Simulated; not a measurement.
**C: a line through a two-coordinate scan**

Aim: follow the energy of C (P6_3/mmc, No. 194; 4 atoms in the cell) along one coordinate, amplitude of mode 10 (1264 cm⁻¹), with the other held at amplitude of mode 4 (527 cm⁻¹) = 0.000 Å.

A COD entry behind a cell of this session may itself be a prediction, so a difference from it is no test against experiment.

Method: DFT PBE, scalar-relativistic, plane waves, PAW.

10 further runs of the same task are left out: 10 set aside as unsound or not needed.

### 1 The starting structure

It takes space group P6_3/mmc (No. 194, hexagonal). The conventional cell has a = 2.512 Å, b = 2.512 Å, c = 4.180 Å, α = 90.00°, β = 90.00°, γ = 120.00°. C (site symmetry 3m) has 4 C at 1.54 to 1.57 Å as nearest neighbours.

As a file:

```cif
data_structure
_symmetry_space_group_name_H-M 'P 1'
_symmetry_Int_Tables_number 1
_cell_length_a 2.5116
_cell_length_b 2.5116
_cell_length_c 4.1803
_cell_angle_alpha 90.000
_cell_angle_beta 90.000
_cell_angle_gamma 120.000
_cell_volume 22.84
loop_
_atom_site_label
_atom_site_type_symbol
_atom_site_fract_x
_atom_site_fract_y
_atom_site_fract_z
_atom_site_occupancy
C1 C 0.33333 0.66667 0.06273 1
C2 C 0.66667 0.33333 0.56273 1
C3 C 0.33333 0.66667 0.43727 1
C4 C 0.66667 0.33333 0.93727 1
```

This cell was relaxed beforehand with the same method: volume 5.71 Å³/atom, gap on the mesh 3.36 eV.

### 2 What is varied

The energy is mapped over two normal modes frozen in (zone-centre modes of the cell shown).

The axes are (1) amplitude of mode 4 (527 cm⁻¹), largest displacement: 9 values from −0.060 Å; (2) amplitude of mode 10 (1264 cm⁻¹), largest displacement: 9 values from −0.060 Å.

Nothing else is relaxed (the cell and all other modes fixed). Energies count from the relaxed high-symmetry cell. Points are written as (first, second).

The modes come from a phonon run on the reference cell, made beforehand.

Displacement patterns for an amplitude of 1 (Å):

```tsv
atom	x1	y1	z1	x2	y2	z2
C1	1.000	0.000	0.000	0.000	0.000	1.000
C2	-1.000	0.000	0.000	0.000	0.000	1.000
C3	-1.000	0.000	0.000	0.000	0.000	-1.000
C4	1.000	0.000	0.000	0.000	0.000	-1.000
```

### 3 Point (0.000 Å, −0.060 Å)

Input file input.yaml:

```yaml
crystal:
  lattice:
    - [2.5116408682, 0.0, 0.0]
    - [-1.2558204341, 2.175144797, 0.0]
    - [0.0, 0.0, 4.1802948982]
  atoms:
    - { symbol: C, position: [0.3333333333, 0.6666666667, 0.0483783529] }
    - { symbol: C, position: [0.6666666667, 0.3333333333, 0.5483783529] }
    - { symbol: C, position: [0.3333333333, 0.6666666667, 0.4516216471] }
    - { symbol: C, position: [0.6666666667, 0.3333333333, 0.9516216471] }
basis:
  ecutwfc: 520.0
kpoints:
  mp_grid: { grid: [12, 12, 6] }
hamiltonian:
  xc: pbe
  pseudopotentials: { kind: paw, paw: { folder: soft_1 } }
scf:
  occupations: { method: gaussian, width: 0.05 }
output:
  forces: true
  stress: true
  eigenvalues: true
```

Launch:

```sh
dft run input.yaml --threads 1 --pin off --max-ram 2048MiB --backend cpu --events-out ev --progress --plain --runs-dir out
```

What it wrote:

```text
Warning: RAYON_NUM_THREADS=1 ignored (pool sized by the plan → 1); use --threads N
Engine: dft, aarch64-unknown-linux-gnu
Pseudopotentials: kind: paw
Pseudopotential: C, paw, valence charge 4, recommended cutoff 420 eV (normal), <dir>
Functional definition: PBE
  parameter kappa = 0.804
  parameter beta = 0.06672455060314922
  exchange = pbe_x(kappa = kappa, mu = beta*pi^2/3)
  correlation = pbe_c(beta = beta)
Crystal: 4 atoms, lattice volume = 22.838 Å³
Basis set: ecut = 520 eV, 627 PW (Γ), exchange–correlation on 40×40×64 points (8 copies of the dense FFT grid, shifted against one another)
Bands: 12, of which v1, the nominal top of the filled ones, is band 8 counted from 1 (7 counted from 0)
Symmetry: 24 space group operations
Space group: P63/mmc (ITA 194), of the structure as read, at distance tolerance 2.8e-5 Å
k-points: 76 of 864
Non-local potential: C, projectors of the file, l = 0: 2, l = 1: 2, l = 2: 1
PAW form: soft (Blöchl's): semilocal exchange-correlation on the pseudo side does not see the compensation charge
PAW one-centre angular grid: C, 110 points (default); XC on 64 Gauss nodes
Initial density: superposition of atomic densities (chi_scale 0.1, normalization cell)
Initial wavefunctions: pseudopotential atomic-orbital guess
Functional: x = pbe(κ = 0.804, μ = 0.2195149727645171), c = pbe(β = 0.06672455060314922)
SCF iter   1: F=—  HF=-1003.835901 eV  |F-HF|=—  |Δ(HF+E_count)|=         —  Δρ=1.39e-1  dr2=3.12e0  ethr=3.10e-3  ⟨swp⟩=5.2  Hψ=4945  notcnv=0
preconditioner: auto → none  [insulator: Δε(μ)=2.084 eV  Ē_g=16.833 eV  σ=0.050 eV  W_gap=1.00  n_scr=2 (ndim 8)  ℏωp=31.1 eV  f_vac=0.000  D(μ)=0.00/eV (n_scr^D=0)  ε∞_Penn≈4.4]
SCF iter   2: F=—  HF=-1002.831130 eV  |F-HF|=—  |Δ(HF+E_count)|=    1.00e0  Δρ=5.78e-2  dr2=4.94e-1  ethr=3.10e-3  ⟨swp⟩=2.1  Hψ=2379  notcnv=0
SCF iter   3: F=—  HF=-1002.701289 eV  |F-HF|=—  |Δ(HF+E_count)|=   1.30e-1  Δρ=4.91e-3  dr2=1.93e-3  ethr=3.09e-3  ⟨swp⟩=2.9  Hψ=1814  notcnv=0
SCF iter   4: F=—  HF=-1002.702351 eV  |F-HF|=—  |Δ(HF+E_count)|=   1.06e-3  Δρ=2.93e-4  dr2=7.11e-6  ethr=1.21e-5  ⟨swp⟩=2.3  Hψ=1593  notcnv=0
SCF iter   5: F=—  HF=-1002.702338 eV  |F-HF|=—  |Δ(HF+E_count)|=   1.30e-5  Δρ=3.46e-5  dr2=1.05e-7  ethr=4.44e-8  ⟨swp⟩=2.0  Hψ=1477  notcnv=0
SCF iter   6: F=-1002.702339 eV  HF=-1002.702339 eV  |F-HF|=2.85e-9  |Δ(HF+E_count)|=   1.58e-7  Δρ=5.00e-6  dr2=2.59e-9  ethr=6.25e-10  ⟨swp⟩=5.4  Hψ=4484  notcnv=0
SCF 1 converged in 6 iterations: F = -1002.702339 eV  dr2 = 2.59e-9
SCF converged after 6 iterations
Free energy (F): -1002.702339 eV
Harris-Foulkes:  -1002.702339 eV  (|F-HF|=2.85e-9)
Internal energy: -1002.702339 eV  (E = F + TS)
E sigma→0 (E₀):  -1002.702339 eV
Fermi energy:    16.097201 eV
--- Per-component energies (eV) ---
  E_band       = 67.898112
  E_kinetic    = 359.463546
  E_local      = -227.408567  (includes V_loc(G=0)·N_el)
  E_nonlocal   = 92.188257
  E_hartree    = 55.018725
  E_xc         = -190.765832
  E_vxc        = -235.587759  (∫ρ·V_xc dr)
  E_paw        = -399.895357  (= ΣΔE_a)
  E_vpaw       = -30.794564  (= ΣTr[D̂ρ^β])
  E_aug_tail   = 0.000008  (compensation charges beyond the density's cutoff)
  E_ewald      = -691.303119
  E_smearing   = -0.000000  (= −TS)
  E_closure    = -0.000000  (closes the sum)
  Σ components = -1002.702339   (vs F -1002.702339, Δ=0.00e0)
--- Forces (eV/Å), atoms counted from 1 ---
  atom   1  C     -0.00000000    -0.00000000     3.32414833
  atom   2  C     -0.00000000     0.00000000     3.32414833
  atom   3  C     -0.00000000    -0.00000000    -3.32414833
  atom   4  C     -0.00000000     0.00000000    -3.32414833
  max |Σ_I F_I| component: 4.44e-16 eV/Å
--- Stress (GPa, compression-positive) ---
        3.424805       0.000000       0.000000
       -0.000000       3.424805       0.000000
        0.000000       0.000000      10.413085
  P = ⅓ Tr σ = 5.7542 GPa (57.542 kbar)
--- Band table (eV; the first three rows and the last of 76) ---
  k-point 0: bands = ["-8.2447", "-2.9948", "0.5695", "10.0664", "10.0664", "12.5276", "12.5276", "15.1080", "17.0864", "19.0818", "19.0818", "21.3211"]
  k-point 1: bands = ["-8.0580", "-3.9084", "1.8198", "10.1957", "10.1957", "12.3070", "12.3070", "13.1197", "18.4819", "19.3221", "19.3221", "21.2655"]
  k-point 2: bands = ["-7.5010", "-5.3459", "4.2538", "10.1395", "10.5671", "10.5671", "11.7648", "11.7648", "19.8499", "19.9546", "19.9546", "21.0724"]
  k-point 75: bands = ["0.0759", "0.0759", "0.7188", "0.7188", "3.5982", "3.5982", "10.0976", "10.0976", "19.3095", "19.3095", "23.4717", "23.4717"]
```

Wall time 3 s (1 thread of Arm Neoverse N1, shared host); peak memory 0.28 GiB.

That is 0.436 eV from the zero.

### 4 Grid point (0.000 Å, −0.045 Å)

Input file input.yaml:

```yaml
crystal:
  lattice:
    - [2.5116408682, 0.0, 0.0]
    - [-1.2558204341, 2.175144797, 0.0]
    - [0.0, 0.0, 4.1802948982]
  atoms:
    - { symbol: C, position: [0.3333333333, 0.6666666667, 0.0519666165] }
    - { symbol: C, position: [0.6666666667, 0.3333333333, 0.5519666165] }
    - { symbol: C, position: [0.3333333333, 0.6666666667, 0.4480333835] }
    - { symbol: C, position: [0.6666666667, 0.3333333333, 0.9480333835] }
basis:
  ecutwfc: 520.0
kpoints:
  mp_grid: { grid: [12, 12, 6] }
hamiltonian:
  xc: pbe
  pseudopotentials: { kind: paw, paw: { folder: soft_1 } }
scf:
  occupations: { method: gaussian, width: 0.05 }
output:
  forces: true
  stress: true
  eigenvalues: true
```

Launch:

```sh
dft run input.yaml --threads 1 --pin off --max-ram 2048MiB --backend cpu --events-out ev --progress --plain --runs-dir out
```

What it wrote:

```text
[... 28 lines left out ...]
SCF 1 converged in 6 iterations: F = -1002.882695 eV  dr2 = 2.36e-9
SCF converged after 6 iterations
Free energy (F): -1002.882695 eV
Harris-Foulkes:  -1002.882695 eV  (|F-HF|=1.01e-9)
Internal energy: -1002.882695 eV  (E = F + TS)
E sigma→0 (E₀):  -1002.882695 eV
Fermi energy:    16.037940 eV
--- Per-component energies (eV) ---
  E_band       = 68.119216
  E_kinetic    = 359.180594
  E_local      = -226.264235  (includes V_loc(G=0)·N_el)
  E_nonlocal   = 92.042650
  E_hartree    = 54.728272
  E_xc         = -190.732869
  E_vxc        = -235.547693  (∫ρ·V_xc dr)
  E_paw        = -399.855013  (= ΣΔE_a)
  E_vpaw       = -30.748448  (= ΣTr[D̂ρ^β])
  E_aug_tail   = 0.000008  (compensation charges beyond the density's cutoff)
  E_ewald      = -691.982101
  E_smearing   = -0.000000  (= −TS)
  E_closure    = 0.000000  (closes the sum)
  Σ components = -1002.882695   (vs F -1002.882695, Δ=0.00e0)
--- Forces (eV/Å), atoms counted from 1 ---
  atom   1  C     -0.00000000    -0.00000000     2.66772965
  atom   2  C      0.00000000     0.00000000     2.66772965
  atom   3  C     -0.00000000    -0.00000000    -2.66772965
  atom   4  C      0.00000000     0.00000000    -2.66772965
  max |Σ_I F_I| component: 1.85e-17 eV/Å
--- Stress (GPa, compression-positive) ---
        2.503841       0.000000       0.000000
        0.000000       2.503841       0.000000
        0.000000       0.000000       6.146645
  P = ⅓ Tr σ = 3.7181 GPa (37.181 kbar)
--- Band table (eV; the first three rows and the last of 76) ---
  k-point 0: bands = ["-8.2285", "-2.9158", "0.4246", "10.1664", "10.1664", "12.7564", "12.7564", "14.5878", "17.4881", "18.9541", "18.9541", "21.3660"]
  k-point 1: bands = ["-8.0416", "-3.8648", "1.7065", "10.2998", "10.2998", "12.5172", "12.5172", "12.8586", "18.6436", "19.2159", "19.2159", "21.3160"]
  k-point 2: bands = ["-7.4841", "-5.3214", "4.1473", "9.9748", "10.6839", "10.6839", "11.9377", "11.9377", "19.8936", "19.8936", "19.9517", "21.1374"]
  k-point 75: bands = ["0.0610", "0.0610", "0.8017", "0.8017", "3.7116", "3.7116", "9.8680", "9.8680", "19.7425", "19.7425", "23.2564", "23.2564"]
```

Wall time 3 s (1 thread of Arm Neoverse N1, shared host); peak memory 0.28 GiB.

On the map this point reads 0.255 eV.

### 5 Point (0.000 Å, −0.030 Å)

Input file input.yaml:

```yaml
crystal:
  lattice:
    - [2.5116408682, 0.0, 0.0]
    - [-1.2558204341, 2.175144797, 0.0]
    - [0.0, 0.0, 4.1802948982]
  atoms:
    - { symbol: C, position: [0.3333333333, 0.6666666667, 0.0555548801] }
    - { symbol: C, position: [0.6666666667, 0.3333333333, 0.5555548801] }
    - { symbol: C, position: [0.3333333333, 0.6666666667, 0.4444451199] }
    - { symbol: C, position: [0.6666666667, 0.3333333333, 0.9444451199] }
basis:
  ecutwfc: 520.0
kpoints:
  mp_grid: { grid: [12, 12, 6] }
hamiltonian:
  xc: pbe
  pseudopotentials: { kind: paw, paw: { folder: soft_1 } }
scf:
  occupations: { method: gaussian, width: 0.05 }
output:
  forces: true
  stress: true
  eigenvalues: true
```

Launch:

```sh
dft run input.yaml --threads 1 --pin off --max-ram 2048MiB --backend cpu --events-out ev --progress --plain --runs-dir out
```

What it wrote:

```text
[... 29 lines left out ...]
SCF 1 converged in 6 iterations: F = -1003.020099 eV  dr2 = 2.26e-9
SCF converged after 6 iterations
Free energy (F): -1003.020099 eV
Harris-Foulkes:  -1003.020099 eV  (|F-HF|=4.07e-10)
Internal energy: -1003.020099 eV  (E = F + TS)
E sigma→0 (E₀):  -1003.020099 eV
Fermi energy:    15.834024 eV
--- Per-component energies (eV) ---
  E_band       = 68.321600
  E_kinetic    = 358.936885
  E_local      = -225.228000  (includes V_loc(G=0)·N_el)
  E_nonlocal   = 91.921674
  E_hartree    = 54.453479
  E_xc         = -190.699748
  E_vxc        = -235.507146  (∫ρ·V_xc dr)
  E_paw        = -399.820288  (= ΣΔE_a)
  E_vpaw       = -30.708613  (= ΣTr[D̂ρ^β])
  E_aug_tail   = 0.000008  (compensation charges beyond the density's cutoff)
  E_ewald      = -692.584110
  E_smearing   = -0.000000  (= −TS)
  E_closure    = -0.000000  (closes the sum)
  Σ components = -1003.020099   (vs F -1003.020099, Δ=0.00e0)
--- Forces (eV/Å), atoms counted from 1 ---
  atom   1  C     -0.00000000    -0.00000000     1.89284345
  atom   2  C     -0.00000000     0.00000000     1.89284345
  atom   3  C      0.00000000    -0.00000000    -1.89284345
  atom   4  C      0.00000000     0.00000000    -1.89284345
  max |Σ_I F_I| component: 6.66e-16 eV/Å
--- Stress (GPa, compression-positive) ---
        1.566897       0.000000       0.000000
        0.000000       1.566897       0.000000
        0.000000       0.000000       2.951365
  P = ⅓ Tr σ = 2.0284 GPa (20.284 kbar)
--- Band table (eV; the first three rows and the last of 76) ---
  k-point 0: bands = ["-8.2141", "-2.8316", "0.2637", "10.2639", "10.2639", "12.9966", "12.9966", "14.0684", "17.9153", "18.8117", "18.8117", "21.4170"]
  k-point 1: bands = ["-8.0272", "-3.8220", "1.5826", "10.4015", "10.4015", "12.5517", "12.7352", "12.7352", "18.8733", "19.0988", "19.0988", "21.3735"]
  k-point 2: bands = ["-7.4692", "-5.2988", "4.0293", "9.7838", "10.7990", "10.7990", "12.1131", "12.1131", "19.8277", "19.8277", "20.0927", "21.2137"]
  k-point 75: bands = ["0.0368", "0.0368", "0.8875", "0.8875", "3.8260", "3.8260", "9.6471", "9.6471", "20.1598", "20.1598", "23.0329", "23.0329"]
```

It took 3.9 s on 1 thread of Arm Neoverse N1, shared host; peak memory 0.28 GiB.

Energy on the map's scale: 0.118 eV.

### 6 Grid point (0.000 Å, −0.015 Å)

Input file input.yaml:

```yaml
crystal:
  lattice:
    - [2.5116408682, 0.0, 0.0]
    - [-1.2558204341, 2.175144797, 0.0]
    - [0.0, 0.0, 4.1802948982]
  atoms:
    - { symbol: C, position: [0.3333333333, 0.6666666667, 0.0591431437] }
    - { symbol: C, position: [0.6666666667, 0.3333333333, 0.5591431437] }
    - { symbol: C, position: [0.3333333333, 0.6666666667, 0.4408568563] }
    - { symbol: C, position: [0.6666666667, 0.3333333333, 0.9408568563] }
basis:
  ecutwfc: 520.0
kpoints:
  mp_grid: { grid: [12, 12, 6] }
hamiltonian:
  xc: pbe
  pseudopotentials: { kind: paw, paw: { folder: soft_1 } }
scf:
  occupations: { method: gaussian, width: 0.05 }
output:
  forces: true
  stress: true
  eigenvalues: true
```

Launch:

```sh
dft run input.yaml --threads 1 --pin off --max-ram 2048MiB --backend cpu --events-out ev --progress --plain --runs-dir out
```

What it wrote:

```text
[... 28 lines left out ...]
SCF 1 converged in 6 iterations: F = -1003.107526 eV  dr2 = 1.28e-9
SCF converged after 6 iterations
Free energy (F): -1003.107526 eV
Harris-Foulkes:  -1003.107526 eV  (|F-HF|=3.30e-10)
Internal energy: -1003.107526 eV  (E = F + TS)
E sigma→0 (E₀):  -1003.107526 eV
Fermi energy:    15.395336 eV
--- Per-component energies (eV) ---
  E_band       = 68.496028
  E_kinetic    = 358.742432
  E_local      = -224.337258  (includes V_loc(G=0)·N_el)
  E_nonlocal   = 91.830636
  E_hartree    = 54.202369
  E_xc         = -190.667473
  E_vxc        = -235.467271  (∫ρ·V_xc dr)
  E_paw        = -399.792900  (= ΣΔE_a)
  E_vpaw       = -30.677045  (= ΣTr[D̂ρ^β])
  E_aug_tail   = 0.000009  (compensation charges beyond the density's cutoff)
  E_ewald      = -693.085341
  E_smearing   = -0.000000  (= −TS)
  E_closure    = -0.000000  (closes the sum)
  Σ components = -1003.107526   (vs F -1003.107526, Δ=0.00e0)
--- Forces (eV/Å), atoms counted from 1 ---
  atom   1  C      0.00000000    -0.00000000     1.00230551
  atom   2  C     -0.00000000     0.00000000     1.00230551
  atom   3  C      0.00000000    -0.00000000    -1.00230551
  atom   4  C     -0.00000000     0.00000000    -1.00230551
  max |Σ_I F_I| component: 5.55e-17 eV/Å
--- Stress (GPa, compression-positive) ---
        0.701016      -0.000000       0.000000
       -0.000000       0.701016       0.000000
        0.000000       0.000000       0.877371
  P = ⅓ Tr σ = 0.7598 GPa (7.598 kbar)
--- Band table (eV; the first three rows and the last of 76) ---
  k-point 0: bands = ["-8.2021", "-2.7425", "0.0865", "10.3570", "10.3570", "13.2472", "13.2472", "13.5514", "18.3673", "18.6540", "18.6540", "21.4740"]
  k-point 1: bands = ["-8.0152", "-3.7814", "1.4488", "10.4990", "10.4990", "12.2085", "12.9592", "12.9592", "18.9709", "18.9709", "19.1621", "21.4383"]
  k-point 2: bands = ["-7.4569", "-5.2794", "3.9000", "9.5679", "10.9102", "10.9102", "12.2888", "12.2888", "19.7574", "19.7574", "20.2721", "21.3013"]
  k-point 75: bands = ["0.0013", "0.0013", "0.9753", "0.9753", "3.9401", "3.9401", "9.4360", "9.4360", "20.5483", "20.5483", "22.8033", "22.8033"]
```

Run time: 3.4 s. Hardware: 1 thread of Arm Neoverse N1, shared host; peak memory 0.28 GiB.

That is 0.031 eV from the zero.

### 7 Variant: scf.algorithm density_mixing, ecutwfc left out

input.yaml, as its differences from that of step 6:

```diff
@@ -10,4 +10,2 @@
     - { symbol: C, position: [0.6666666667, 0.3333333333, 0.9408568563] }
-basis:
-  ecutwfc: 520.0
 kpoints:
@@ -19,5 +17,6 @@
   occupations: { method: gaussian, width: 0.05 }
+  algorithm: density_mixing
 output:
   forces: true
+  eigenvalues: true
   stress: true
-  eigenvalues: true
```

Launch:

```sh
dft run input.yaml --threads 1 --pin off --max-ram 2048MiB --backend cpu --events-out ev --progress --plain --runs-dir out
```

What it wrote:

```text
Warning: RAYON_NUM_THREADS=1 ignored (pool sized by the plan → 1); use --threads N
Engine: dft, aarch64-unknown-linux-gnu
Pseudopotentials: kind: paw
Pseudopotential: C, paw, valence charge 4, recommended cutoff 420 eV (normal), <dir>
Functional definition: PBE
  parameter kappa = 0.804
  parameter beta = 0.06672455060314922
  exchange = pbe_x(kappa = kappa, mu = beta*pi^2/3)
  correlation = pbe_c(beta = beta)
Crystal: 4 atoms, lattice volume = 22.838 Å³
Basis set: ecut = 420 eV, 427 PW (Γ), exchange–correlation on 36×36×60 points (8 copies of the dense FFT grid, shifted against one another)
Bands: 12, of which v1, the nominal top of the filled ones, is band 8 counted from 1 (7 counted from 0)
Symmetry: 24 space group operations
Space group: P63/mmc (ITA 194), of the structure as read, at distance tolerance 2.8e-5 Å
k-points: 76 of 864
Non-local potential: C, projectors of the file, l = 0: 2, l = 1: 2, l = 2: 1
PAW form: soft (Blöchl's): semilocal exchange-correlation on the pseudo side does not see the compensation charge
PAW one-centre angular grid: C, 110 points (default); XC on 64 Gauss nodes
Initial density: superposition of atomic densities (chi_scale 0.1, normalization cell)
Initial wavefunctions: pseudopotential atomic-orbital guess
Functional: x = pbe(κ = 0.804, μ = 0.2195149727645171), c = pbe(β = 0.06672455060314922)
SCF iter   1: F=—  HF=-1004.204977 eV  |F-HF|=—  |Δ(HF+E_count)|=         —  Δρ=1.37e-1  dr2=3.06e0  ethr=3.10e-3  ⟨swp⟩=5.1  Hψ=4769  notcnv=0
preconditioner: auto → none  [insulator: Δε(μ)=4.651 eV  Ē_g=16.989 eV  σ=0.050 eV  W_gap=1.00  n_scr=2 (ndim 8)  ℏωp=31.1 eV  f_vac=0.000  D(μ)=0.00/eV (n_scr^D=0)  ε∞_Penn≈4.3]
SCF iter   2: F=—  HF=-1003.204250 eV  |F-HF|=—  |Δ(HF+E_count)|=    1.00e0  Δρ=5.50e-2  dr2=4.29e-1  ethr=3.10e-3  ⟨swp⟩=2.1  Hψ=2383  notcnv=0
SCF iter   3: F=—  HF=-1003.099991 eV  |F-HF|=—  |Δ(HF+E_count)|=   1.04e-1  Δρ=5.95e-3  dr2=2.64e-3  ethr=2.68e-3  ⟨swp⟩=3.0  Hψ=1820  notcnv=0
SCF iter   4: F=—  HF=-1003.100904 eV  |F-HF|=—  |Δ(HF+E_count)|=   9.13e-4  Δρ=2.59e-4  dr2=6.56e-6  ethr=1.65e-5  ⟨swp⟩=2.2  Hψ=1394  notcnv=0
SCF iter   5: F=—  HF=-1003.100903 eV  |F-HF|=—  |Δ(HF+E_count)|=   1.01e-6  Δρ=3.17e-5  dr2=5.97e-8  ethr=6.25e-10  ⟨swp⟩=7.1  Hψ=5199  notcnv=0
SCF iter   6: F=-1003.100903 eV  HF=-1003.100903 eV  |F-HF|=3.59e-10  |Δ(HF+E_count)|=   1.44e-7  Δρ=2.85e-6  dr2=1.36e-9  ethr=3.73e-10  ⟨swp⟩=2.2  Hψ=3312  notcnv=0
SCF 1 converged in 6 iterations: F = -1003.100903 eV  dr2 = 1.36e-9
SCF converged after 6 iterations
Free energy (F): -1003.100903 eV
Harris-Foulkes:  -1003.100903 eV  (|F-HF|=3.59e-10)
Internal energy: -1003.100903 eV  (E = F + TS)
E sigma→0 (E₀):  -1003.100903 eV
Fermi energy:    15.395937 eV
--- Per-component energies (eV) ---
  E_band       = 68.492933
  E_kinetic    = 358.861458
  E_local      = -224.327518  (includes V_loc(G=0)·N_el)
  E_nonlocal   = 91.702142
  E_hartree    = 54.200846
  E_xc         = -190.698934
  E_vxc        = -235.509026  (∫ρ·V_xc dr)
  E_paw        = -399.753639  (= ΣΔE_a)
  E_vpaw       = -30.635672  (= ΣTr[D̂ρ^β])
  E_aug_tail   = 0.000082  (compensation charges beyond the density's cutoff)
  E_ewald      = -693.085341
  E_smearing   = -0.000000  (= −TS)
  E_closure    = -0.000000  (closes the sum)
  Σ components = -1003.100903   (vs F -1003.100903, Δ=0.00e0)
--- Forces (eV/Å), atoms counted from 1 ---
  atom   1  C     -0.00000000    -0.00000000     1.00251184
  atom   2  C     -0.00000000     0.00000000     1.00251184
  atom   3  C      0.00000000    -0.00000000    -1.00251184
  atom   4  C      0.00000000     0.00000000    -1.00251184
  max |Σ_I F_I| component: 1.85e-17 eV/Å
--- Stress (GPa, compression-positive) ---
        0.678742       0.000000       0.000000
        0.000000       0.678742       0.000000
        0.000000       0.000000       0.899198
  P = ⅓ Tr σ = 0.7522 GPa (7.522 kbar)
--- Band table (eV; the first three rows and the last of 76) ---
  k-point 0: bands = ["-8.2025", "-2.7429", "0.0864", "10.3569", "10.3569", "13.2494", "13.2494", "13.5524", "18.3681", "18.6541", "18.6541", "21.4735"]
  k-point 1: bands = ["-8.0155", "-3.7819", "1.4486", "10.4989", "10.4989", "12.2100", "12.9600", "12.9600", "18.9713", "18.9713", "19.1626", "21.4382"]
  k-point 2: bands = ["-7.4573", "-5.2798", "3.8996", "9.5678", "10.9100", "10.9100", "12.2890", "12.2890", "19.7574", "19.7574", "20.2718", "21.3006"]
  k-point 75: bands = ["0.0007", "0.0007", "0.9748", "0.9748", "3.9399", "3.9399", "9.4361", "9.4361", "20.5480", "20.5480", "22.8037", "22.8037"]
```

Run time: 2.6 s. Hardware: 1 thread of Arm Neoverse N1, shared host; peak memory 0.27 GiB.

```tsv
run	ending	energy change	pressure (GPa)	gap (eV)	force (eV/Å)	cycles	time
step 6	converged	0	0.8	3.69	1.00	6	3.4 s
variant	converged	+1.7 meV/atom	0.8	3.69	1.00	6	2.6 s
```

Changing the solver and cutoff moves the energy by +1.7 meV/atom.

[end of part 1 of 2]
